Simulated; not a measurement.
**K2S (Fm-3m): how the settings move a single-point run**

How sensitive is a single-point run of K2S (Fm-3m) to its settings? A reference run comes first, then three runs with altered input.

Program: an electronic-structure code. Level of theory: reference: DFT PBE, scalar-relativistic, plane waves, PAW. These are calculated values, not measurements.

### Step 1. The starting structure

Symmetry: Fm-3m, No. 225, cubic system. Conventional cell: a = 7.391 Å, b = 7.391 Å, c = 7.391 Å, α = 90.00°, β = 90.00°, γ = 90.00°. K (site symmetry -43m) has 4 S at 3.20 Å in its first shell of neighbours. Around S (site symmetry m-3m) lie 8 K at 3.20 Å.

Coordinates:

```
K S
1.0
     0.00000    3.69550    3.69550
     3.69550    0.00000    3.69550
     3.69550    3.69550    0.00000
K S
2 1
Direct
  0.25000 0.25000 0.25000
  0.75000 0.75000 0.75000
  0.00000 0.00000 0.00000
```

### Step 2. Baseline

The input, input.yaml:

```yaml
crystal:
  lattice:
    - [0.0, 3.6954997636, 3.6954997636]
    - [3.6954997636, 0.0, 3.6954997636]
    - [3.6954997636, 3.6954997636, 0.0]
  atoms:
    - { symbol: K, position: [0.25, 0.25, 0.25] }
    - { symbol: K, position: [0.75, 0.75, 0.75] }
    - { symbol: S, position: [0.0, 0.0, 0.0] }
basis:
  ecutwfc: 420
  ecutrho_ratio: 4
kpoints:
  mp_grid: { grid: [6, 6, 6] }
hamiltonian:
  xc: pbe
scf:
  occupations: { method: gaussian, width: 0.05 }
output:
  forces: true
  stress: true
  eigenvalues: true
```

Run with:

```sh
dft run input.yaml --threads 4 --pin off --max-ram 8192MiB --backend cpu --events-out ev --progress --plain --runs-dir out
```

From the output:

```text
[...]
Basis set: ecut = 420 eV, 1989 PW (Γ), exchange–correlation on 72×72×72 points (8 copies of the dense FFT grid, shifted against one another)
[...]
k-points: 16 of 216
[...]
SCF iter   1: F=—  HF=-3980.855555 eV  |F-HF|=—  |Δ(HF+E_count)|=         —  Δρ=5.98e-4  dr2=7.73e-4  ethr=1.77e-3  ⟨swp⟩=5.7  Hψ=1375  notcnv=0
preconditioner: auto → none  [insulator: Δε(μ)=2.413 eV  Ē_g=14.048 eV  σ=0.050 eV  W_gap=1.00  n_scr=14 (ndim 8)  ℏωp=16.5 eV  f_vac=0.137  D(μ)=0.00/eV (n_scr^D=0)  ε∞_Penn≈2.4]
SCF iter   2: F=—  HF=-3980.854446 eV  |F-HF|=—  |Δ(HF+E_count)|=   1.11e-3  Δρ=4.61e-4  dr2=3.61e-4  ethr=3.22e-6  ⟨swp⟩=2.0  Hψ=575  notcnv=0
[...]
SCF iter   5: F=—  HF=-3980.854361 eV  |F-HF|=—  |Δ(HF+E_count)|=   2.60e-6  Δρ=4.12e-5  dr2=2.04e-6  ethr=4.49e-8  ⟨swp⟩=2.0  Hψ=293  notcnv=0
SCF iter   6: F=-3980.854360 eV  HF=-3980.854360 eV  |F-HF|=2.26e-8  |Δ(HF+E_count)|=   5.57e-7  Δρ=5.70e-6  dr2=3.26e-8  ethr=4.17e-10  ⟨swp⟩=3.2  Hψ=1087  notcnv=0
[...]
SCF converged after 6 iterations
Free energy (F): -3980.854360 eV
[...]
E sigma→0 (E₀):  -3980.854360 eV
Fermi energy:    3.849334 eV
[...]
  P = ⅓ Tr σ = 0.5651 GPa (5.651 kbar)
[...]
```

Run time: 0.48 s. Hardware: 4 threads of Arm Neoverse V2, shared host; peak memory 0.34 GiB.

### Step 3. Changed: eigensolver.kind davidson

input.yaml: that of step 2 with these lines changed.

```diff
@@ -18,2 +18,3 @@
   occupations: { method: gaussian, width: 0.05 }
+  eigensolver: { kind: davidson }
 output:
@@ -21,2 +22,5 @@
   stress: true
-  eigenvalues: true
+  write_density: true
+  write_potential: true
+  elf: true
+  volumetric_format: npy
```

Run with:

```sh
dft run input.yaml --threads 4 --pin off --max-ram 8192MiB --backend cpu --events-out ev --progress --plain --runs-dir out
```

The log of the run:

```text
Warning: RAYON_NUM_THREADS=4 ignored (pool sized by the plan → 4); use --threads N
Engine: dft, aarch64-unknown-linux-gnu
Pseudopotentials: kind: paw
Pseudopotential: K, paw, valence charge 9, recommended cutoff 420 eV (normal), K.paw
Pseudopotential: S, paw, valence charge 6, recommended cutoff 420 eV (normal), S.paw
Functional definition: PBE
  parameter kappa = 0.804
  parameter beta = 0.06672455060314922
  exchange = pbe_x(kappa = kappa, mu = beta*pi^2/3)
  correlation = pbe_c(beta = beta)
Crystal: 3 atoms, lattice volume = 100.937 Å³
Basis set: ecut = 420 eV, 1989 PW (Γ), exchange–correlation on 72×72×72 points (8 copies of the dense FFT grid, shifted against one another)
Bands: 16, of which v1, the nominal top of the filled ones, is band 12 counted from 1 (11 counted from 0)
Symmetry: 48 space group operations
Space group: Fm-3m (ITA 225), of the structure as read, at distance tolerance 4.7e-5 Å
k-points: 16 of 216
Non-local potential: K, projectors of the file, l = 0: 3, l = 1: 2, l = 2: 2
Non-local potential: S, projectors of the file, l = 0: 2, l = 1: 2, l = 2: 2
PAW form: soft (Blöchl's): semilocal exchange-correlation on the pseudo side does not see the compensation charge
PAW one-centre angular grid: K, 110 points (default); XC on 64 Gauss nodes
PAW one-centre angular grid: S, 110 points (default); XC on 64 Gauss nodes
Initial density: superposition of atomic densities (neutral atoms: chi_scale 0, normalization atom), corrected by the library's trained network
Initial wavefunctions: pseudopotential atomic-orbital guess
Functional: x = pbe(κ = 0.804, μ = 0.2195149727645171), c = pbe(β = 0.06672455060314922)
SCF iter   1: F=—  HF=-3980.853007 eV  |F-HF|=—  |Δ(HF+E_count)|=         —  Δρ=4.79e-4  dr2=4.80e-4  ethr=1.77e-3  ⟨swp⟩=15.3  Hψ=1385  notcnv=1
preconditioner: auto → none  [insulator: Δε(μ)=2.414 eV  Ē_g=14.050 eV  σ=0.050 eV  W_gap=1.00  n_scr=14 (ndim 8)  ℏωp=16.5 eV  f_vac=0.137  D(μ)=0.00/eV (n_scr^D=0)  ε∞_Penn≈2.4]
SCF iter   2: F=—  HF=-3980.854364 eV  |F-HF|=—  |Δ(HF+E_count)|=   1.36e-3  Δρ=2.03e-4  dr2=6.31e-5  ethr=2.00e-6  ⟨swp⟩=5.6  Hψ=975  notcnv=0  defer=1
iter 3 solved again at ethr=1.44e-8 eV; its pass at ethr=2.63e-7 eV (dr2=3.45e-6 eV) is discarded
SCF iter   3: F=—  HF=-3980.854342 eV  |F-HF|=—  |Δ(HF+E_count)|=   2.17e-5  Δρ=7.89e-5  dr2=3.50e-6  ethr=1.44e-8  ⟨swp⟩=3.1  Hψ=1004  notcnv=0
SCF iter   4: F=—  HF=-3980.854359 eV  |F-HF|=—  |Δ(HF+E_count)|=   1.65e-5  Δρ=2.00e-5  dr2=3.20e-7  ethr=1.44e-8  ⟨swp⟩=3.0  Hψ=538  notcnv=0
iter 5 did not close the SCF: its close was put off for the readings that it lacked (scf_convergence_deferred on its scf_iter line)
SCF iter   5: F=-3980.854360 eV  HF=-3980.854360 eV  |F-HF|=1.72e-8  |Δ(HF+E_count)|=   1.11e-6  Δρ=5.95e-6  dr2=1.71e-8  ethr=1.33e-9  ⟨swp⟩=3.0  Hψ=515  notcnv=0
SCF iter   6: F=-3980.854360 eV  HF=-3980.854360 eV  |F-HF|=2.27e-12  |Δ(HF+E_count)|=   2.66e-8  Δρ=1.90e-6  dr2=2.63e-9  ethr=7.14e-11  ⟨swp⟩=4.0  Hψ=643  notcnv=0
the search or the solves at the SCF's close seem to have found levels that the self-consistency loop had missed (the run counts 1). By its estimate they hold under 1e-12 electrons; where the run keeps them, the occupations were computed again with them
SCF 1 converged in 6 iterations: F = -3980.854360 eV  dr2 = 2.63e-9
  Residual-converged pass: ⟨swp⟩=6.0  Hψ=1058  notcnv=0  max |occ|·‖R‖ = 9.7e-9 eV (tolerance 1.0e-8 eV)  dr2=2.72e-9  dr2_onsite=9.77e-11  max |Δocc| = 1.7e-254
SCF converged after 6 iterations
Free energy (F): -3980.854360 eV
Harris-Foulkes:  -3980.854360 eV  (|F-HF|=2.27e-12)
Internal energy: -3980.854360 eV  (E = F + TS)
E sigma→0 (E₀):  -3980.854360 eV
Fermi energy:    3.849378 eV
--- Per-component energies (eV) ---
  E_band       = -225.939948
  E_kinetic    = 616.114985
  E_local      = -1371.734183  (includes V_loc(G=0)·N_el)
  E_nonlocal   = 53.744346
  E_hartree    = 478.772138
  E_xc         = -368.705031
  E_vxc        = -418.849236  (∫ρ·V_xc dr)
  E_paw        = -2164.017211  (= ΣΔE_a)
  E_vpaw       = -62.760003  (= ΣTr[D̂ρ^β])
  E_aug_tail   = -0.000005  (compensation charges beyond the density's cutoff)
  E_ewald      = -1225.029400
  E_smearing   = -0.000000  (= −TS)
  E_closure    = -0.000000  (closes the sum)
  Σ components = -3980.854360   (vs F -3980.854360, Δ=0.00e0)
--- Forces (eV/Å), atoms counted from 1 ---
  atom   1  K      0.00000000    -0.00000000     0.00000000
  atom   2  K     -0.00000000    -0.00000000    -0.00000000
  atom   3  S     -0.00000000    -0.00000000     0.00000000
  max |Σ_I F_I| component: 1.85e-17 eV/Å
--- Stress (GPa, compression-positive) ---
        0.565150      -0.000000      -0.000000
       -0.000000       0.565150      -0.000000
       -0.000000      -0.000000       0.565150
  P = ⅓ Tr σ = 0.5651 GPa (5.651 kbar)
--- Band table (eV; the first three rows and the last of 16) ---
  k-point 0: bands = ["-26.5559", "-26.4718", "-10.1520", "-10.1520", "-10.1520", "-9.9108", "-9.9108", "-9.9108", "-6.9672", "2.4486", "2.4486", "2.4486", "5.0464", "8.1154", "8.1154", "10.1314"]
  k-point 1: bands = ["-26.5500", "-26.4772", "-10.1461", "-10.1380", "-10.1380", "-9.9543", "-9.9291", "-9.9291", "-6.9132", "2.2755", "2.4813", "2.4813", "5.5930", "8.1579", "8.1579", "9.5733"]
  k-point 2: bands = ["-26.5341", "-26.4921", "-10.1394", "-10.0981", "-10.0981", "-10.0310", "-9.9772", "-9.9772", "-6.8120", "2.0822", "2.5474", "2.5474", "6.6104", "8.3263", "8.3263", "8.6045"]
  k-point 15: bands = ["-26.5194", "-26.5054", "-10.3416", "-10.2340", "-10.1320", "-9.9614", "-9.8655", "-9.8494", "-6.7171", "2.0826", "2.4561", "2.6392", "6.3172", "8.1679", "8.7556", "9.5728"]
```

It took 0.7 s on 4 threads of Arm Neoverse V2, shared host; peak memory 0.34 GiB.

Energy and cycle count are those of the reference, so the change (solver) left the result and the number of cycles as they were.

### Step 4. Changed: n_extra_bands 32

input.yaml: that of step 2 with these lines changed.

```diff
@@ -18,2 +18,3 @@
   occupations: { method: gaussian, width: 0.05 }
+  n_extra_bands: 32
 output:
@@ -21,2 +22 @@
   stress: true
-  eigenvalues: true
```

Run with:

```sh
dft run input.yaml --threads 4 --pin off --max-ram 8192MiB --backend cpu --events-out ev --progress --plain --runs-dir out
```

The log of the run:

```text
Warning: RAYON_NUM_THREADS=4 ignored (pool sized by the plan → 4); use --threads N
scf.n_extra_bands = 32 over 12 filled bands (N_el = 24.0): the run solves 44 bands
Engine: dft, aarch64-unknown-linux-gnu
Pseudopotentials: kind: paw
Pseudopotential: K, paw, valence charge 9, recommended cutoff 420 eV (normal), K.paw
Pseudopotential: S, paw, valence charge 6, recommended cutoff 420 eV (normal), S.paw
Functional definition: PBE
  parameter kappa = 0.804
  parameter beta = 0.06672455060314922
  exchange = pbe_x(kappa = kappa, mu = beta*pi^2/3)
  correlation = pbe_c(beta = beta)
Crystal: 3 atoms, lattice volume = 100.937 Å³
Basis set: ecut = 420 eV, 1989 PW (Γ), exchange–correlation on 72×72×72 points (8 copies of the dense FFT grid, shifted against one another)
Bands: 44, of which v1, the nominal top of the filled ones, is band 12 counted from 1 (11 counted from 0)
Symmetry: 48 space group operations
Space group: Fm-3m (ITA 225), of the structure as read, at distance tolerance 4.7e-5 Å
k-points: 16 of 216
Non-local potential: K, projectors of the file, l = 0: 3, l = 1: 2, l = 2: 2
Non-local potential: S, projectors of the file, l = 0: 2, l = 1: 2, l = 2: 2
PAW form: soft (Blöchl's): semilocal exchange-correlation on the pseudo side does not see the compensation charge
PAW one-centre angular grid: K, 110 points (default); XC on 64 Gauss nodes
PAW one-centre angular grid: S, 110 points (default); XC on 64 Gauss nodes
Initial density: superposition of atomic densities (neutral atoms: chi_scale 0, normalization atom), corrected by the library's trained network
Initial wavefunctions: pseudopotential atomic-orbital guess
Functional: x = pbe(κ = 0.804, μ = 0.2195149727645171), c = pbe(β = 0.06672455060314922)
SCF iter   1: F=—  HF=-3980.854439 eV  |F-HF|=—  |Δ(HF+E_count)|=         —  Δρ=7.92e-4  dr2=1.43e-3  ethr=1.77e-3  ⟨swp⟩=5.4  Hψ=3138  notcnv=0  defer=212
preconditioner: auto → none  [insulator: Δε(μ)=2.413 eV  Ē_g=21.799 eV  σ=0.050 eV  W_gap=1.00  n_scr=14 (ndim 8)  ℏωp=16.5 eV  f_vac=0.137  D(μ)=0.00/eV (n_scr^D=0)  ε∞_Penn≈1.6]
SCF iter   2: F=—  HF=-3980.854674 eV  |F-HF|=—  |Δ(HF+E_count)|=   2.34e-4  Δρ=7.58e-4  dr2=1.13e-3  ethr=5.96e-6  ⟨swp⟩=2.6  Hψ=986  notcnv=0  defer=343
SCF iter   3: F=—  HF=-3980.854379 eV  |F-HF|=—  |Δ(HF+E_count)|=   2.94e-4  Δρ=2.36e-4  dr2=8.16e-5  ethr=4.71e-6  ⟨swp⟩=2.0  Hψ=356  notcnv=0  defer=343
SCF iter   4: F=—  HF=-3980.854415 eV  |F-HF|=—  |Δ(HF+E_count)|=   3.52e-5  Δρ=3.09e-4  dr2=1.86e-4  ethr=3.40e-7  ⟨swp⟩=3.0  Hψ=488  notcnv=0  defer=343
SCF iter   5: F=—  HF=-3980.854365 eV  |F-HF|=—  |Δ(HF+E_count)|=   4.92e-5  Δρ=1.00e-4  dr2=1.92e-5  ethr=3.40e-7  ⟨swp⟩=2.0  Hψ=371  notcnv=0  defer=343
SCF iter   6: F=—  HF=-3980.854360 eV  |F-HF|=—  |Δ(HF+E_count)|=   5.01e-6  Δρ=3.08e-5  dr2=1.72e-6  ethr=8.01e-8  ⟨swp⟩=2.0  Hψ=353  notcnv=0  defer=343
SCF iter   7: F=-3980.854360 eV  HF=-3980.854360 eV  |F-HF|=4.27e-9  |Δ(HF+E_count)|=   4.66e-7  Δρ=1.78e-6  dr2=5.85e-9  ethr=4.17e-10  ⟨swp⟩=3.1  Hψ=1409  notcnv=0
SCF 1 converged in 7 iterations: F = -3980.854360 eV  dr2 = 5.85e-9
SCF converged after 7 iterations
Free energy (F): -3980.854360 eV
Harris-Foulkes:  -3980.854360 eV  (|F-HF|=4.27e-9)
Internal energy: -3980.854360 eV  (E = F + TS)
E sigma→0 (E₀):  -3980.854360 eV
Fermi energy:    3.849350 eV
--- Per-component energies (eV) ---
  E_band       = -225.940396
  E_kinetic    = 616.115290
  E_local      = -1371.734639  (includes V_loc(G=0)·N_el)
  E_nonlocal   = 53.744398
  E_hartree    = 478.772359
  E_xc         = -368.705155
  E_vxc        = -418.849385  (∫ρ·V_xc dr)
  E_paw        = -2164.017209  (= ΣΔE_a)
  E_vpaw       = -62.759970  (= ΣTr[D̂ρ^β])
  E_aug_tail   = -0.000005  (compensation charges beyond the density's cutoff)
  E_ewald      = -1225.029400
  E_smearing   = -0.000000  (= −TS)
  E_closure    = -0.000000  (closes the sum)
  Σ components = -3980.854360   (vs F -3980.854360, Δ=0.00e0)
--- Forces (eV/Å), atoms counted from 1 ---
  atom   1  K     -0.00000000     0.00000000     0.00000000
  atom   2  K     -0.00000000    -0.00000000    -0.00000000
  atom   3  S     -0.00000000     0.00000000    -0.00000000
  max |Σ_I F_I| component: 2.78e-17 eV/Å
--- Stress (GPa, compression-positive) ---
        0.565142      -0.000000       0.000000
        0.000000       0.565142       0.000000
        0.000000       0.000000       0.565142
  P = ⅓ Tr σ = 0.5651 GPa (5.651 kbar)
```

Wall time 0.67 s (4 threads of Arm Neoverse V2, shared host); peak memory 0.38 GiB.

Same state: the changed band count leaves the energy within 0.5 meV/atom. Cost: 7 SCF cycles against 6.

### Step 5. Changing settings: mp_grid.grid [8, 8, 8], accuracy medium

input.yaml: that of step 2 with these lines changed.

```diff
@@ -13,3 +13,3 @@
 kpoints:
-  mp_grid: { grid: [6, 6, 6] }
+  mp_grid: { grid: [8, 8, 8] }
 hamiltonian:
@@ -21,2 +21,2 @@
   stress: true
-  eigenvalues: true
+accuracy: medium
```

Run with:

```sh
dft run input.yaml --threads 4 --pin off --max-ram 8192MiB --backend cpu --events-out ev --progress --plain --runs-dir out
```

The log of the run:

```text
Warning: RAYON_NUM_THREADS=4 ignored (pool sized by the plan → 4); use --threads N
Engine: dft, aarch64-unknown-linux-gnu
Pseudopotentials: kind: paw
Pseudopotential: K, paw, valence charge 9, recommended cutoff 420 eV (normal), K.paw
Pseudopotential: S, paw, valence charge 6, recommended cutoff 420 eV (normal), S.paw
Functional definition: PBE
  parameter kappa = 0.804
  parameter beta = 0.06672455060314922
  exchange = pbe_x(kappa = kappa, mu = beta*pi^2/3)
  correlation = pbe_c(beta = beta)
Crystal: 3 atoms, lattice volume = 100.937 Å³
Basis set: ecut = 420 eV, 1989 PW (Γ), exchange–correlation on 72×72×72 points (8 copies of the dense FFT grid, shifted against one another)
Bands: 16, of which v1, the nominal top of the filled ones, is band 12 counted from 1 (11 counted from 0)
Symmetry: 48 space group operations
Space group: Fm-3m (ITA 225), of the structure as read, at distance tolerance 4.7e-5 Å
k-points: 29 of 512
Non-local potential: K, projectors of the file, l = 0: 3, l = 1: 2, l = 2: 2
Non-local potential: S, projectors of the file, l = 0: 2, l = 1: 2, l = 2: 2
PAW form: soft (Blöchl's): semilocal exchange-correlation on the pseudo side does not see the compensation charge
PAW one-centre angular grid: K, 110 points (default); XC on 64 Gauss nodes
PAW one-centre angular grid: S, 110 points (default); XC on 64 Gauss nodes
Initial density: superposition of atomic densities (neutral atoms: chi_scale 0, normalization atom), corrected by the library's trained network
Initial wavefunctions: pseudopotential atomic-orbital guess
Functional: x = pbe(κ = 0.804, μ = 0.2195149727645171), c = pbe(β = 0.06672455060314922)
SCF iter   1: F=—  HF=-3980.855621 eV  |F-HF|=—  |Δ(HF+E_count)|=         —  Δρ=6.04e-4  dr2=7.96e-4  ethr=1.77e-3  ⟨swp⟩=5.9  Hψ=2525  notcnv=0
preconditioner: auto → none  [insulator: Δε(μ)=2.413 eV  Ē_g=14.047 eV  σ=0.050 eV  W_gap=1.00  n_scr=14 (ndim 8)  ℏωp=16.5 eV  f_vac=0.137  D(μ)=0.00/eV (n_scr^D=0)  ε∞_Penn≈2.4]
SCF iter   2: F=—  HF=-3980.854458 eV  |F-HF|=—  |Δ(HF+E_count)|=   1.16e-3  Δρ=4.73e-4  dr2=3.86e-4  ethr=3.32e-6  ⟨swp⟩=2.1  Hψ=1046  notcnv=0
SCF iter   3: F=—  HF=-3980.854369 eV  |F-HF|=—  |Δ(HF+E_count)|=   8.97e-5  Δρ=1.47e-4  dr2=2.01e-5  ethr=1.61e-6  ⟨swp⟩=2.0  Hψ=573  notcnv=0
SCF iter   4: F=—  HF=-3980.854367 eV  |F-HF|=—  |Δ(HF+E_count)|=   1.79e-6  Δρ=9.84e-5  dr2=1.35e-5  ethr=8.38e-8  ⟨swp⟩=3.0  Hψ=831  notcnv=0
SCF iter   5: F=—  HF=-3980.854364 eV  |F-HF|=—  |Δ(HF+E_count)|=   3.18e-6  Δρ=4.47e-5  dr2=2.62e-6  ethr=5.62e-8  ⟨swp⟩=2.0  Hψ=532  notcnv=0
SCF iter   6: F=-3980.854363 eV  HF=-3980.854363 eV  |F-HF|=2.23e-8  |Δ(HF+E_count)|=   7.18e-7  Δρ=5.15e-6  dr2=2.95e-8  ethr=4.17e-10  ⟨swp⟩=3.0  Hψ=1851  notcnv=0
SCF 1 converged in 6 iterations: F = -3980.854363 eV  dr2 = 2.95e-8
SCF converged after 6 iterations
Free energy (F): -3980.854363 eV
Harris-Foulkes:  -3980.854363 eV  (|F-HF|=2.23e-8)
Internal energy: -3980.854363 eV  (E = F + TS)
E sigma→0 (E₀):  -3980.854363 eV
Fermi energy:    3.849317 eV
--- Per-component energies (eV) ---
  E_band       = -225.939258
  E_kinetic    = 616.114614
  E_local      = -1371.733121  (includes V_loc(G=0)·N_el)
  E_nonlocal   = 53.744346
  E_hartree    = 478.771273
  E_xc         = -368.705120
  E_vxc        = -418.849333  (∫ρ·V_xc dr)
  E_paw        = -2164.016950  (= ΣΔE_a)
  E_vpaw       = -62.759713  (= ΣTr[D̂ρ^β])
  E_aug_tail   = -0.000005  (compensation charges beyond the density's cutoff)
  E_ewald      = -1225.029400
  E_smearing   = -0.000000  (= −TS)
  E_closure    = -0.000000  (closes the sum)
  Σ components = -3980.854363   (vs F -3980.854363, Δ=0.00e0)
--- Forces (eV/Å), atoms counted from 1 ---
  atom   1  K     -0.00000000    -0.00000000    -0.00000000
  atom   2  K      0.00000000    -0.00000000    -0.00000000
  atom   3  S     -0.00000000     0.00000000    -0.00000000
  max |Σ_I F_I| component: 1.39e-17 eV/Å
--- Stress (GPa, compression-positive) ---
        0.565118       0.000000      -0.000000
       -0.000000       0.565118      -0.000000
       -0.000000       0.000000       0.565118
  P = ⅓ Tr σ = 0.5651 GPa (5.651 kbar)
```

It took 0.69 s on 4 threads of Arm Neoverse V2, shared host; peak memory 0.37 GiB.

Changing the k-point mesh and accuracy level hardly moves the energy: 0.0 meV/atom.

### Step 6. All runs together

```csv
run,ending,energy change,pressure (GPa),gap (eV),force (eV/Å),cycles,time
reference,converged,0,0.6,2.40,0.00,6,0.48 s
1: eigensolver.kind davidson,converged,0.0 meV/atom,0.6,2.40,0.00,6,0.7 s
2: n_extra_bands 32,converged,0.0 meV/atom,0.6,2.40,0.00,7,0.67 s
"3: mp_grid.grid [8, 8, 8], accuracy medium",converged,0.0 meV/atom,0.6,2.40,0.00,6,0.69 s
```

Times don't compare one to one where runs were asked for different outputs or read a saved state (see the inputs); cycles may leave out searches for a lower state.

Residual by cycle in the longest SCF loop of each run; runs are numbered as in the table. The quantity is the density residual dr2, in eV.

```csv
cycle,reference,run 1,run 2,run 3
1,7.7e-4,4.8e-4,0.00143,8.0e-4
2,3.6e-4,6.3e-5,0.00113,3.9e-4
3,1.9e-5,3.5e-6,8.2e-5,2.0e-5
4,1.1e-5,3.2e-7,1.9e-4,1.3e-5
5,2.0e-6,1.7e-8,1.9e-5,2.6e-6
6,3.3e-8,2.6e-9,1.7e-6,2.9e-8
7,-,-,5.9e-9,-
```

Of the converged runs whose energies compare with the reference's, none moves it noticeably.

These are semilocal Kohn-Sham gaps, which aren't the measured quantity. Such gaps usually fall short of the measured ones.
